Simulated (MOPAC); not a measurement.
**C3H9As (trimethylarsine) at PM6**

What is the adiabatic ionisation energy of C3H9As (trimethylarsine) at PM6? 

The calculation is run with MOPAC 23.2.5.

3 further runs of the same task are left out: 3 set aside as unsound or not needed.

**The experiment to reproduce.**

NIST CCCBDB quotes, for the gas: dipole moment 0.86 D.

The runs below are set against these values where they give the same quantity.

**1. Starting point**

C3H9As: 13 atoms, total charge 0, spin state singlet. As SMILES, `C[As](C)C`. All atoms were displaced at random from a relaxed shape. The run starts from this shape.

Bond lengths: C1–As2 1.996 Å, As2–C3 1.991 Å, As2–C4 1.978 Å, C1–H5 1.079 Å, C1–H6 1.103 Å, C1–H7 1.094 Å, C3–H8 1.087 Å, C3–H9 1.096 Å, C3–H10 1.094 Å, C4–H11 1.075 Å, C4–H12 1.096 Å, C4–H13 1.091 Å. Some angles: C1–As2–C3 96.0°, C1–As2–C4 96.8°, C3–As2–C4 95.7°, As2–C1–H5 109.2°, As2–C1–H6 110.0°, As2–C1–H7 108.9°, As2–C3–H8 111.4°, As2–C3–H9 110.2°, As2–C3–H10 109.9°, As2–C4–H11 111.7°.

**2. A structure relaxation at PM6**

File job.mop:

```
PM6 CHARGE=0 CYCLES=300 GNORM=0.05 DISP BONDS GRADIENTS EF THREADS=1 AUX(PRECISION=6)
C3H9As, PM6

C     -0.580008     1.449465    -0.714151
As     0.616454    -0.140927    -0.864840
C      1.415496     0.024938     0.951510
C     -0.732800    -1.497164    -0.364080
H      0.014605     2.348186    -0.774064
H     -1.154072     1.402625     0.226497
H     -1.303202     1.427105    -1.535302
H      0.649916     0.159189     1.711670
H      1.988225    -0.877009     1.196472
H      2.094956     0.881630     0.983083
H     -0.282556    -2.454287    -0.171778
H     -1.454496    -1.635748    -1.176831
H     -1.301762    -1.181302     0.511723
```

Run with:

```bash
$ mopac job.mop
```

job.out:

```text
MOPAC v23.2.5
PM6 CALCULATION RESULTS
[...]
 *  GNORM      - EXIT WHEN GRADIENT NORM DROPS BELOW 0.050
[...]
           Empirical Formula: C3 H9 As  =    13 atoms
      MOLECULAR POINT GROUP   :   C1
[...]
 CYCLE:     1 TIME:   0.008 TIME LEFT:  2.00D  GRAD.:    49.653 HEAT:  8.031685
[...]
 CYCLE:    57 TIME:   0.004 TIME LEFT:  2.00D  GRAD.:     0.026 HEAT:  5.139979
[...]
     SCF FIELD WAS ACHIEVED
[...]
                              SUM =          5.13998 KCAL/MOL = FINAL HEAT OF FORMATION
          TOTAL ENERGY            =       -615.23398 EV
          ELECTRONIC ENERGY       =      -2238.70998 EV
          CORE-CORE REPULSION     =       1623.47600 EV
          COSMO AREA              =        127.84 SQUARE ANGSTROMS
          COSMO VOLUME            =        118.83 CUBIC ANGSTROMS
          GRADIENT NORM           =          0.02635          =       0.00731 PER ATOM
          IONIZATION POTENTIAL    =          8.603639 EV
          HOMO LUMO ENERGIES (EV) =         -8.604  2.244
          NO. OF FILLED LEVELS    =         13
          MOLECULAR WEIGHT        =        120.0257         POINT GROUP:  C3v
[...]
              NET ATOMIC CHARGES AND DIPOLE CONTRIBUTIONS
  ATOM NO.   TYPE          CHARGE      No. of ELECS.   s-Pop       p-Pop       d-Pop
    1          C          -0.690065        4.6901     1.08187     3.60819
    2         As           0.538041        4.4620     1.69933     2.74435     0.01828
    3          C          -0.690064        4.6901     1.08188     3.60819
    4          C          -0.690101        4.6901     1.08187     3.60823
    5          H           0.170036        0.8300     0.82996
    6          H           0.170640        0.8294     0.82936
    7          H           0.170046        0.8300     0.82995
    8          H           0.170646        0.8294     0.82935
    9          H           0.170043        0.8300     0.82996
   10          H           0.170043        0.8300     0.82996
   11          H           0.170047        0.8300     0.82995
   12          H           0.170027        0.8300     0.82997
[...]
 DIPOLE           X         Y         Z       TOTAL
 POINT-CHG.     0.567    -0.126    -0.787     0.978
 HYBRID        -1.022     0.226     1.416     1.761
 SUM           -0.455     0.100     0.629     0.782
[...]
 * JOB ENDED NORMALLY *
[...]
```

Run time: 0.34 s. Hardware: 1 thread of Arm Neoverse N1, shared host.

Steps, from the record of the run:

| step | energy from the first frame kept (eV) | largest force (eV/Å) |
| --- | --- | --- |
| 0 | 0.0000 | 1.1940 |
| 3 | -0.0707 | 0.2719 |
| 6 | -0.0896 | 0.3189 |
| 9 | -0.1144 | 0.1713 |
| 12 | -0.1231 | 0.0898 |
| 15 | -0.1252 | 0.0249 |
| 18 | -0.1253 | 0.0088 |
| 21 | -0.1253 | 0.0050 |
| 24 | -0.1254 | 0.0052 |
| 27 | -0.1254 | 0.0027 |
| 30 | -0.1254 | 0.0020 |
| 33 | -0.1254 | 0.0014 |
| 36 | -0.1254 | 0.0022 |
| 39 | -0.1254 | 0.0046 |
| 42 | -0.1253 | 0.0182 |
| 45 | -0.1254 | 0.0036 |
| 48 | -0.1254 | 0.0146 |
| 51 | -0.1254 | 0.0045 |
| 54 | -0.1253 | 0.0339 |
| 56 | -0.1254 | 0.0006 |

After the run. Bond lengths: C1–As2 1.951 Å, As2–C3 1.951 Å, As2–C4 1.951 Å, C1–H5 1.097 Å, C1–H6 1.096 Å, C1–H7 1.097 Å, C3–H8 1.096 Å, C3–H9 1.097 Å, C3–H10 1.097 Å, C4–H11 1.097 Å, C4–H12 1.097 Å, C4–H13 1.096 Å. Some angles: C1–As2–C3 101.4°, C1–As2–C4 101.4°, C3–As2–C4 101.4°, As2–C1–H5 111.0°, As2–C1–H6 114.4°, As2–C1–H7 111.1°, As2–C3–H8 114.4°, As2–C3–H9 111.1°, As2–C3–H10 111.1°, As2–C4–H11 111.1°.

**3. The doublet cation: a structure relaxation at PM6**

File mol.mop:

```
CYCLES=300 UHF GNORM=0.05 DISP DOUBLET CHARGE=1 PM6 AUX(PRECISION=9) THREADS=1
C3H9As charge 1

C     -0.572027 +1     1.460403 +1    -0.760561 +1
As     0.559987 +1    -0.128704 +1    -0.779975 +1
C      1.468372 +1     0.024225 +1     0.940102 +1
C     -0.741319 +1    -1.533277 +1    -0.404948 +1
H      0.030404 +1     2.374226 +1    -0.834862 +1
H     -1.187127 +1     1.567221 +1     0.139902 +1
H     -1.264905 +1     1.461288 +1    -1.611039 +1
H      0.797781 +1     0.166806 +1     1.794841 +1
H      2.058434 +1    -0.875141 +1     1.155585 +1
H      2.162353 +1     0.873841 +1     0.945242 +1
H     -0.245062 +1    -2.498874 +1    -0.247392 +1
H     -1.435815 +1    -1.661301 +1    -1.244417 +1
H     -1.358276 +1    -1.353688 +1     0.482595 +1
```

Run with:

```bash
$ mopac mol.mop
```

mol.out:

```text
MOPAC v23.2.5
PM6 CALCULATION RESULTS
[...]
 *  GNORM      - EXIT WHEN GRADIENT NORM DROPS BELOW 0.050
[...]
           Empirical Formula: C3 H9 As  =    13 atoms
      MOLECULAR POINT GROUP   :   C3v
[...]
 CYCLE:     1 TIME:   0.012 TIME LEFT:  2.00D  GRAD.:   120.613 HEAT:  195.2990
[...]
 CYCLE:    61 TIME:   0.004 TIME LEFT:  2.00D  GRAD.:     0.049 HEAT:  179.5579
[...]
     SCF FIELD WAS ACHIEVED
[...]
                              SUM =        179.55787 KCAL/MOL = FINAL HEAT OF FORMATION
          TOTAL ENERGY            =       -607.67051 EV
          ELECTRONIC ENERGY       =      -2223.36390 EV
          CORE-CORE REPULSION     =       1615.69339 EV
          COSMO AREA              =        126.52 SQUARE ANGSTROMS
          COSMO VOLUME            =        114.21 CUBIC ANGSTROMS
          GRADIENT NORM           =          0.04885          =       0.01355 PER ATOM
          IONIZATION POTENTIAL    =         13.670409 EV
          ALPHA SOMO LUMO (EV)    =        -13.670 -4.332
          BETA  SOMO LUMO (EV)    =        -16.666 -6.199
          NO. OF ALPHA ELECTRONS  =         13
          NO. OF BETA  ELECTRONS  =         12
          MOLECULAR WEIGHT        =        120.0257         POINT GROUP:  C3
[...]
              NET ATOMIC CHARGES AND DIPOLE CONTRIBUTIONS
  ATOM NO.   TYPE          CHARGE      No. of ELECS.   s-Pop       p-Pop       d-Pop
    1          C          -0.758514        4.7585     1.08848     3.67003
    2         As           1.147070        3.8529     1.29003     2.53759     0.02531
    3          C          -0.758593        4.7586     1.08847     3.67012
    4          C          -0.758584        4.7586     1.08847     3.67011
    5          H           0.235740        0.7643     0.76426
    6          H           0.238644        0.7614     0.76136
    7          H           0.235202        0.7648     0.76480
    8          H           0.238468        0.7615     0.76153
    9          H           0.235501        0.7645     0.76450
   10          H           0.235478        0.7645     0.76452
   11          H           0.235762        0.7642     0.76424
   12          H           0.235195        0.7648     0.76481
[...]
 DIPOLE           X         Y         Z       TOTAL
 POINT-CHG.    -0.023     0.006     0.048     0.054
 HYBRID        -0.388     0.086     0.537     0.668
 SUM           -0.411     0.092     0.585     0.721
[...]
                    (S**2)  =    0.752887
[...]
 * JOB ENDED NORMALLY *
[...]
```

It took 0.44 s on 1 thread of Arm Neoverse N1, shared host.

Steps, from the record of the run:

| step | energy from the first frame kept (eV) | largest force (eV/Å) |
| --- | --- | --- |
| 0 | 0.0000 | 3.9969 |
| 3 | -0.4262 | 1.4745 |
| 6 | -0.5332 | 0.4193 |
| 9 | -0.5946 | 0.2604 |
| 12 | -0.6545 | 0.2180 |
| 15 | -0.6788 | 0.1261 |
| 18 | -0.6820 | 0.0458 |
| 21 | -0.6823 | 0.0096 |
| 24 | -0.6824 | 0.0138 |
| 27 | -0.6825 | 0.0130 |
| 30 | -0.6826 | 0.0034 |
| 33 | -0.6826 | 0.0019 |
| 36 | -0.6826 | 0.0015 |
| 39 | -0.6826 | 0.0012 |
| 42 | -0.6826 | 0.0015 |
| 45 | -0.6825 | 0.0308 |
| 48 | -0.6826 | 0.0074 |
| 51 | -0.6826 | 0.0089 |
| 54 | -0.6826 | 0.0021 |
| 57 | -0.6826 | 0.0048 |
| 60 | -0.6826 | 0.0012 |

After the run. Bond lengths: C1–As2 1.843 Å, As2–C3 1.843 Å, As2–C4 1.842 Å, C1–H5 1.114 Å, C1–H6 1.116 Å, C1–H7 1.113 Å, C3–H8 1.116 Å, C3–H9 1.113 Å, C3–H10 1.113 Å, C4–H11 1.114 Å, C4–H12 1.113 Å, C4–H13 1.116 Å. Some angles: C1–As2–C3 114.6°, C1–As2–C4 114.6°, C3–As2–C4 114.5°, As2–C1–H5 114.5°, As2–C1–H6 114.3°, As2–C1–H7 114.6°, As2–C3–H8 114.3°, As2–C3–H9 114.5°, As2–C3–H10 114.6°, As2–C4–H11 114.5°.

**4. Summary of results**

At PM6:

```
                                                               quantity           value
                                    run 1, PM6: total energy at the end    -22.60943 Eh
                                              run 1, PM6: dipole moment          0.78 D
                                                run 1, PM6: HOMO energy        -8.60 eV
                                                run 1, PM6: LUMO energy         2.24 eV
                                              run 1, PM6: HOMO–LUMO gap        10.85 eV
                                          run 1, PM6: heat of formation    5.1 kcal/mol
                                doublet cation: total energy at the end    -22.33148 Eh
                             doublet cation: HOMO energy (over α and β)       -13.67 eV
                             doublet cation: LUMO energy (over α and β)        -6.20 eV
                                      doublet cation: heat of formation  179.6 kcal/mol
                                                   doublet cation: ⟨S²⟩           0.753
adiabatic ionisation energy (to the doublet cation, no zero-point term)        7.563 eV
```

The adiabatic ionisation energy (to the doublet cation, no zero-point term) is 7.56 eV (730 kJ/mol). The optimisation (run 1, PM6) took 56 steps and changed the energy by -0.125 eV. Experiment gives 0.86 D for the dipole moment (NIST CCCBDB), so the computed value is 0.08 D (9 %) too low. The optimisation (doublet cation) took 60 steps and changed the energy by -0.683 eV.
